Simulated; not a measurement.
# H4OSiZn: a short trajectory

Aim: follow H4OSiZn for 20 steps with a Langevin thermostat (1500 K) and see how far bonds stretch and how energy moves between motion and potential.

Program: an electronic-structure code, Gaussian basis. Level of theory: BLYP/def2-SVP with D3(BJ) dispersion. These are calculated values, not measurements.

### Step 1. The geometry

The structure was relaxed beforehand with PBE0-D4 in a triple-zeta def2 set.

SMILES `[OH][Zn][SiH3]`, 7 atoms, charge 0, spin multiplicity 1.

Atoms are counted from 1 here; the program's logs count them from 0.

Bond lengths: O1–Zn2 1.783 Å, O1–H4 0.958 Å, Zn2–Si3 2.341 Å, Si3–H5 1.489 Å, Si3–H6 1.489 Å, Si3–H7 1.490 Å. Angles: Zn2–O1–H4 118.0°, O1–Zn2–Si3 176.1°, Zn2–Si3–H5 111.3°, Zn2–Si3–H6 111.4°, Zn2–Si3–H7 110.9°, H5–Si3–H6 107.8°, H5–Si3–H7 107.7°, H6–Si3–H7 107.6°.

### Step 2. Dynamics

in.yaml reads:

```yaml
crystal:
  periodic: [false, false, false]
  atoms:
    - {symbol: O, position_ang: [-1.553243, -2.295047, -0.125978]}
    - {symbol: Zn, position_ang: [-0.546786, -0.825187, -0.042941]}
    - {symbol: Si, position_ang: [0.903386, 1.008898, 0.063636]}
    - {symbol: H, position_ang: [-2.504712, -2.187179, -0.153909]}
    - {symbol: H, position_ang: [2.075944, 0.823447, -0.835024]}
    - {symbol: H, position_ang: [1.416873, 1.215754, 1.445943]}
    - {symbol: H, position_ang: [0.208537, 2.259313, -0.351727]}
basis:
  gaussian: {orbitals: def2-SVP}
hamiltonian: {xc: {name: BLYP}, dispersion: d3bj}
md: {timestep: 0.5 fs, n_steps: 20, ensemble: nvt_langevin, temperature: 1500, initial_velocities: maxwell_boltzmann, friction: 0.01, seed: 606}
```

Started as:

```sh
dft run in.yaml --threads 2 --pin off --events-out ev --progress --plain --max-ram 4352MiB
```

The program printed:

```text
Functional definition: BLYP
  name "BLYP"
  cite "Becke, Phys. Rev. A 38, 3098 (1988) doi:10.1103/PhysRevA.38.3098"
  cite "Lee, Yang & Parr, Phys. Rev. B 37, 785 (1988) doi:10.1103/PhysRevB.37.785"
  parameter beta = 0.0042
  parameter a = 0.04918
  parameter b = 0.132
  parameter c = 0.2533
  parameter d = 0.349
  exchange = b88_x(beta = beta)
  correlation = lyp_c(a = a, b = b, c = c, d = d)
929 factors; their error is unknown
mean field evaluation 1: about -58389.2564 eV, gradient 8.0e1 eV
mean field evaluation 2: about -58244.2189 eV, gradient 2.2e2 eV
mean field evaluation 4: about -58399.1593 eV, gradient 2.7e1 eV
mean field evaluation 8: about -58400.1576 eV, gradient 1.0e-1 eV
mean field evaluation 16: about -58400.1001 eV, gradient 2.0e-4 eV
mean field -58400.10005864 eV, -2146.1640921454 hartree, gradient 3.1e-5 eV, S^2 0.000000; 0 other end points of the search recorded, 0 dependent functions left out
the calculation of the forces begins
reference -58400.10040245 eV, -2146.1641047802 hartree; 28, 28 occupied and 55, 55 virtual orbitals, 929 factors
md step     0: t =     0.00 fs  T =  1285.7 K  F+E_penalty+E_count = -58400.34815830 eV  E_kin = 1.163340 eV  (27 SCF iters)
these checks for a lower state are left out or cut short: starts, cluster_reference, orbital_swaps, neighbouring_geometries, increment
929 factors; their error is unknown
mean field -58400.00249105 eV, -2146.1605066027 hartree, gradient 2.5e-5 eV, S^2 0.000000; 0 other end points of the search recorded, 0 dependent functions left out
the calculation of the forces begins
reference -58400.00283210 eV, -2146.1605191359 hartree; 28, 28 occupied and 55, 55 virtual orbitals, 929 factors
md step     1: t =     0.50 fs  T =  1178.6 K  F+E_penalty+E_count = -58400.25081180 eV  E_kin = 1.066427 eV  (28 SCF iters, 3 dispersion substeps)
these checks for a lower state are left out or cut short: starts, cluster_reference, orbital_swaps, neighbouring_geometries, increment
929 factors; their error is unknown
mean field evaluation 32: about -58399.8227 eV, gradient 2.0e-5 eV
mean field -58399.82269593 eV, -2146.1538992540 hartree, gradient 2.0e-5 eV, S^2 0.000000; 0 other end points of the search recorded, 0 dependent functions left out
the calculation of the forces begins
reference -58399.82303431 eV, -2146.1539116893 hartree; 28, 28 occupied and 55, 55 virtual orbitals, 929 factors
md step     2: t =     1.00 fs  T =   960.2 K  F+E_penalty+E_count = -58400.07116351 eV  E_kin = 0.868850 eV  (27 SCF iters, 3 dispersion substeps)
these checks for a lower state are left out or cut short: starts, cluster_reference, orbital_swaps, neighbouring_geometries, increment
929 factors; their error is unknown
mean field -58399.67332475 eV, -2146.1484099641 hartree, gradient 1.9e-5 eV, S^2 0.000000; 0 other end points of the search recorded, 0 dependent functions left out
the calculation of the forces begins
reference -58399.67366155 eV, -2146.1484223416 hartree; 28, 28 occupied and 55, 55 virtual orbitals, 929 factors
md step     3: t =     1.50 fs  T =   746.9 K  F+E_penalty+E_count = -58399.92179608 eV  E_kin = 0.675812 eV  (28 SCF iters, 3 dispersion substeps)
these checks for a lower state are left out or cut short: starts, cluster_reference, orbital_swaps, neighbouring_geometries, increment
929 factors; their error is unknown
mean field -58399.66885684 eV, -2146.1482457715 hartree, gradient 1.9e-5 eV, S^2 0.000000; 0 other end points of the search recorded, 0 dependent functions left out
the calculation of the forces begins
reference -58399.66919348 eV, -2146.1482581429 hartree; 28, 28 occupied and 55, 55 virtual orbitals, 929 factors
md step     4: t =     2.00 fs  T =   740.2 K  F+E_penalty+E_count = -58399.91720258 eV  E_kin = 0.669737 eV  (28 SCF iters, 3 dispersion substeps)
these checks for a lower state are left out or cut short: starts, cluster_reference, orbital_swaps, neighbouring_geometries, increment
929 factors; their error is unknown
mean field -58399.79326532 eV, -2146.1528176988 hartree, gradient 1.8e-5 eV, S^2 0.000000; 0 other end points of the search recorded, 0 dependent functions left out
the calculation of the forces begins
reference -58399.79360324 eV, -2146.1528301171 hartree; 28, 28 occupied and 55, 55 virtual orbitals, 929 factors
md step     5: t =     2.50 fs  T =   806.7 K  F+E_penalty+E_count = -58400.04137211 eV  E_kin = 0.729953 eV  (28 SCF iters, 3 dispersion substeps)
these checks for a lower state are left out or cut short: starts, cluster_reference, orbital_swaps, neighbouring_geometries, increment
929 factors; their error is unknown
mean field -58399.93377636 eV, -2146.1579813844 hartree, gradient 1.9e-5 eV, S^2 0.000000; 0 other end points of the search recorded, 0 dependent functions left out
the calculation of the forces begins
reference -58399.93411691 eV, -2146.1579938993 hartree; 28, 28 occupied and 55, 55 virtual orbitals, 929 factors
md step     6: t =     3.00 fs  T =   970.9 K  F+E_penalty+E_count = -58400.18153526 eV  E_kin = 0.878525 eV  (27 SCF iters, 3 dispersion substeps)
these checks for a lower state are left out or cut short: starts, cluster_reference, orbital_swaps, neighbouring_geometries, increment
929 factors; their error is unknown
mean field evaluation 64: about -58399.9912 eV, gradient 3.0e-5 eV
mean field -58399.99117094 eV, -2146.1600905963 hartree, gradient 2.0e-5 eV, S^2 0.000000; 0 other end points of the search recorded, 0 dependent functions left out
the calculation of the forces begins
reference -58399.99151453 eV, -2146.1601032231 hartree; 28, 28 occupied and 55, 55 virtual orbitals, 929 factors
md step     7: t =     3.50 fs  T =  1066.5 K  F+E_penalty+E_count = -58400.23850691 eV  E_kin = 0.964955 eV  (27 SCF iters, 3 dispersion substeps)
these checks for a lower state are left out or cut short: starts, cluster_reference, orbital_swaps, neighbouring_geometries, increment
929 factors; their error is unknown
mean field -58399.94881381 eV, -2146.1585340006 hartree, gradient 2.2e-5 eV, S^2 0.000000; 0 other end points of the search recorded, 0 dependent functions left out
the calculation of the forces begins
reference -58399.94915938 eV, -2146.1585466999 hartree; 28, 28 occupied and 55, 55 virtual orbitals, 929 factors
md step     8: t =     4.00 fs  T =   992.5 K  F+E_penalty+E_count = -58400.19570045 eV  E_kin = 0.898024 eV  (27 SCF iters, 3 dispersion substeps)
these checks for a lower state are left out or cut short: starts, cluster_reference, orbital_swaps, neighbouring_geometries, increment
929 factors; their error is unknown
mean field -58399.84353654 eV, -2146.1546651323 hartree, gradient 2.4e-5 eV, S^2 0.000000; 0 other end points of the search recorded, 0 dependent functions left out
the calculation of the forces begins
reference -58399.84388252 eV, -2146.1546778468 hartree; 28, 28 occupied and 55, 55 virtual orbitals, 929 factors
md step     9: t =     4.50 fs  T =   829.6 K  F+E_penalty+E_count = -58400.09002220 eV  E_kin = 0.750653 eV  (29 SCF iters, 3 dispersion substeps)
these checks for a lower state are left out or cut short: starts, cluster_reference, orbital_swaps, neighbouring_geometries, increment
929 factors; their error is unknown
mean field -58399.72080041 eV, -2146.1501546626 hartree, gradient 2.5e-5 eV, S^2 0.000000; 0 other end points of the search recorded, 0 dependent functions left out
the calculation of the forces begins
reference -58399.72114593 eV, -2146.1501673602 hartree; 28, 28 occupied and 55, 55 virtual orbitals, 929 factors
md step    10: t =     5.00 fs  T =   632.3 K  F+E_penalty+E_count = -58399.96697547 eV  E_kin = 0.572073 eV  (28 SCF iters, 3 dispersion substeps)
these checks for a lower state are left out or cut short: starts, cluster_reference, orbital_swaps, neighbouring_geometries, increment
929 factors; their error is unknown
mean field -58399.62146796 eV, -2146.1465042625 hartree, gradient 2.7e-5 eV, S^2 0.000000; 0 other end points of the search recorded, 0 dependent functions left out
the calculation of the forces begins
reference -58399.62181305 eV, -2146.1465169442 hartree; 28, 28 occupied and 55, 55 virtual orbitals, 929 factors
md step    11: t =     5.50 fs  T =   496.4 K  F+E_penalty+E_count = -58399.86740405 eV  E_kin = 0.449114 eV  (29 SCF iters, 3 dispersion substeps)
these checks for a lower state are left out or cut short: starts, cluster_reference, orbital_swaps, neighbouring_geometries, increment
929 factors; their error is unknown
mean field evaluation 96: about -58399.6251 eV, gradient 7.2e-1 eV
mean field -58399.56484474 eV, -2146.1444233973 hartree, gradient 5.6e-6 eV, S^2 0.000000; 0 other end points of the search recorded, 0 dependent functions left out
the calculation of the forces begins
reference -58399.56518979 eV, -2146.1444360776 hartree; 28, 28 occupied and 55, 55 virtual orbitals, 929 factors
md step    12: t =     6.00 fs  T =   407.1 K  F+E_penalty+E_count = -58399.81058792 eV  E_kin = 0.368366 eV  (31 SCF iters, 3 dispersion substeps)
these checks for a lower state are left out or cut short: starts, cluster_reference, orbital_swaps, neighbouring_geometries, increment
929 factors; their error is unknown
mean field -58399.54655481 eV, -2146.1437512550 hartree, gradient 5.8e-6 eV, S^2 0.000000; 0 other end points of the search recorded, 0 dependent functions left out
the calculation of the forces begins
reference -58399.54690023 eV, -2146.1437639487 hartree; 28, 28 occupied and 55, 55 virtual orbitals, 929 factors
md step    13: t =     6.50 fs  T =   382.3 K  F+E_penalty+E_count = -58399.79210990 eV  E_kin = 0.345931 eV  (30 SCF iters, 3 dispersion substeps)
these checks for a lower state are left out or cut short: starts, cluster_reference, orbital_swaps, neighbouring_geometries, increment
929 factors; their error is unknown
mean field -58399.57446820 eV, -2146.1447770532 hartree, gradient 6.6e-6 eV, S^2 0.000000; 0 other end points of the search recorded, 0 dependent functions left out
the calculation of the forces begins
reference -58399.57481446 eV, -2146.1447897779 hartree; 28, 28 occupied and 55, 55 virtual orbitals, 929 factors
md step    14: t =     7.00 fs  T =   459.7 K  F+E_penalty+E_count = -58399.81982645 eV  E_kin = 0.415988 eV  (30 SCF iters, 3 dispersion substeps)
these checks for a lower state are left out or cut short: starts, cluster_reference, orbital_swaps, neighbouring_geometries, increment
929 factors; their error is unknown
mean field -58399.64301235 eV, -2146.1472960041 hartree, gradient 9.0e-6 eV, S^2 0.000000; 0 other end points of the search recorded, 0 dependent functions left out
the calculation of the forces begins
reference -58399.64335987 eV, -2146.1473087752 hartree; 28, 28 occupied and 55, 55 virtual orbitals, 929 factors
md step    15: t =     7.50 fs  T =   480.9 K  F+E_penalty+E_count = -58399.88821415 eV  E_kin = 0.435092 eV  (31 SCF iters, 3 dispersion substeps)
these checks for a lower state are left out or cut short: starts, cluster_reference, orbital_swaps, neighbouring_geometries, increment
929 factors; their error is unknown
mean field evaluation 128: about -58399.7231 eV, gradient 2.1e-4 eV
mean field -58399.72311715 eV, -2146.1502398011 hartree, gradient 1.2e-5 eV, S^2 0.000000; 0 other end points of the search recorded, 0 dependent functions left out
the calculation of the forces begins
reference -58399.72346583 eV, -2146.1502526149 hartree; 28, 28 occupied and 55, 55 virtual orbitals, 929 factors
md step    16: t =     8.00 fs  T =   580.2 K  F+E_penalty+E_count = -58399.96826140 eV  E_kin = 0.525015 eV  (29 SCF iters, 3 dispersion substeps)
these checks for a lower state are left out or cut short: starts, cluster_reference, orbital_swaps, neighbouring_geometries, increment
929 factors; their error is unknown
mean field -58399.78568507 eV, -2146.1525391298 hartree, gradient 1.3e-5 eV, S^2 0.000000; 0 other end points of the search recorded, 0 dependent functions left out
the calculation of the forces begins
reference -58399.78603394 eV, -2146.1525519507 hartree; 28, 28 occupied and 55, 55 virtual orbitals, 929 factors
md step    17: t =     8.50 fs  T =   689.0 K  F+E_penalty+E_count = -58400.03085677 eV  E_kin = 0.623378 eV  (29 SCF iters, 3 dispersion substeps)
these checks for a lower state are left out or cut short: starts, cluster_reference, orbital_swaps, neighbouring_geometries, increment
929 factors; their error is unknown
mean field -58399.79723865 eV, -2146.1529637160 hartree, gradient 1.4e-5 eV, S^2 0.000000; 0 other end points of the search recorded, 0 dependent functions left out
the calculation of the forces begins
reference -58399.79758595 eV, -2146.1529764792 hartree; 28, 28 occupied and 55, 55 virtual orbitals, 929 factors
929 factors; their error is unknown
mean field evaluation 160: about -58399.7972 eV, gradient 9.5e-4 eV
mean field -58399.79723865 eV, -2146.1529637160 hartree, gradient 1.4e-5 eV, S^2 0.000000; 1 other end points of the search recorded, 0 dependent functions left out
the calculation of the forces begins
reference -58399.79758595 eV, -2146.1529764792 hartree; 28, 28 occupied and 55, 55 virtual orbitals, 929 factors
md step    18: t =     9.00 fs  T =   743.0 K  F+E_penalty+E_count = -58400.04248343 eV  E_kin = 0.672324 eV  (28 SCF iters, 3 dispersion substeps)
these checks for a lower state are left out or cut short: starts, cluster_reference, orbital_swaps, neighbouring_geometries, increment
929 factors; their error is unknown
mean field -58399.72641018 eV, -2146.1503608179 hartree, gradient 1.3e-5 eV, S^2 0.000000; 0 other end points of the search recorded, 0 dependent functions left out
the calculation of the forces begins
reference -58399.72675439 eV, -2146.1503734673 hartree; 28, 28 occupied and 55, 55 virtual orbitals, 929 factors
md step    19: t =     9.50 fs  T =   625.3 K  F+E_penalty+E_count = -58399.97175007 eV  E_kin = 0.565780 eV  (29 SCF iters, 3 dispersion substeps)
these checks for a lower state are left out or cut short: starts, cluster_reference, orbital_swaps, neighbouring_geometries, increment
929 factors; their error is unknown
mean field -58399.60054409 eV, -2146.1457353245 hartree, gradient 9.5e-6 eV, S^2 0.000000; 0 other end points of the search recorded, 0 dependent functions left out
the calculation of the forces begins
reference -58399.60088543 eV, -2146.1457478684 hartree; 28, 28 occupied and 55, 55 virtual orbitals, 929 factors
929 factors; their error is unknown
mean field evaluation 192: about -58399.6005 eV, gradient 2.4e-2 eV
mean field -58399.60054409 eV, -2146.1457353245 hartree, gradient 9.4e-6 eV, S^2 0.000000; 1 other end points of the search recorded, 0 dependent functions left out
the calculation of the forces begins
reference -58399.60088543 eV, -2146.1457478684 hartree; 28, 28 occupied and 55, 55 virtual orbitals, 929 factors
md step    20: t =    10.00 fs  T =   446.8 K  F+E_penalty+E_count = -58399.84594060 eV  E_kin = 0.404290 eV  (28 SCF iters, 3 dispersion substeps)
Total energy: -58399.84628194 eV, -2146.1547660236 hartree
Atom 0 at    -1.655040    -2.357549    -0.116562 Å, force     6.297965     1.599605    -1.563221 eV/Å
Atom 1 at    -0.529253    -0.819263    -0.040762 Å, force    -1.704670    -1.321174     0.069747 eV/Å
Atom 2 at     0.941639     1.026963     0.005989 Å, force    -0.301416     0.259872     0.843865 eV/Å
Atom 3 at    -2.510083    -2.453117     0.130149 Å, force    -4.794216    -0.069320     1.528762 eV/Å
Atom 4 at     1.989242     0.612884    -0.989385 Å, force     0.211659     0.379515     0.099047 eV/Å
Atom 5 at     1.489499     1.101042     1.477363 Å, force    -0.112085     0.015374    -1.006620 eV/Å
Atom 6 at     0.308337     2.422415    -0.299434 Å, force     0.402763    -0.863872     0.028420 eV/Å
Dipole moment:    -0.027673     0.282671     0.064197 e Å
```

Run time: 40 s. Hardware: 2 threads of AMD EPYC 7R43, shared host.

### Step 3. Frames and traces

Step by step, with energies from the first frame:

| time (fs) | T (K) | potential (meV) | O1–H4 (Å) |
| --- | --- | --- | --- |
| 0.0 | 1286 | 0.0 | 0.958 |
| 0.5 | 1179 | 97.3 | 0.916 |
| 1.0 | 960 | 277.0 | 0.882 |
| 1.5 | 747 | 426.4 | 0.863 |
| 2.0 | 740 | 431.0 | 0.865 |
| 2.5 | 807 | 306.8 | 0.886 |
| 3.0 | 971 | 166.6 | 0.922 |
| 3.5 | 1066 | 109.7 | 0.965 |
| 4.0 | 992 | 152.5 | 1.010 |
| 4.5 | 830 | 258.1 | 1.051 |
| 5.0 | 632 | 381.2 | 1.083 |
| 5.5 | 496 | 480.8 | 1.105 |
| 6.0 | 407 | 537.6 | 1.114 |
| 6.5 | 382 | 556.0 | 1.114 |
| 7.0 | 460 | 528.3 | 1.103 |
| 7.5 | 481 | 459.9 | 1.079 |
| 8.0 | 580 | 379.9 | 1.048 |
| 8.5 | 689 | 317.3 | 1.010 |
| 9.0 | 743 | 305.7 | 0.968 |
| 9.5 | 625 | 376.4 | 0.927 |
| 10.0 | 447 | 502.2 | 0.895 |

Positions (Å) and forces (eV/Å) at 10.0 fs:

```xyz
7

O    -1.655   -2.358   -0.117    6.298    1.600   -1.563
Zn   -0.529   -0.819   -0.041   -1.705   -1.321    0.070
Si    0.942    1.027    0.006   -0.301    0.260    0.844
H    -2.510   -2.453    0.130   -4.794   -0.069    1.529
H     1.989    0.613   -0.989    0.212    0.380    0.099
H     1.489    1.101    1.477   -0.112    0.015   -1.007
H     0.308    2.422   -0.299    0.403   -0.864    0.028
```

### Step 4. Results

| quantity | value |
| --- | --- |
| length | 20 steps of 0.5 fs |
| temperature, first and last frame | 1286, 447 K |
| temperature, second half | mean 540 K, from 382 to 743 K |
| swing of the potential | 556 meV |
| range of O1–H4 | 0.863 to 1.114 Å |

From 1286 K at the start the temperature swings between 382 and 1286 K: with 7 atoms it has no steady value yet; starting near a minimum, about half of the kinetic energy flows into the potential. The first value differs from the one set because the log counts other degrees of freedom than the draw of velocities did. O1–H4 swings most, by 0.25 Å; no bond breaks. A run of 10 fs gives no averages.
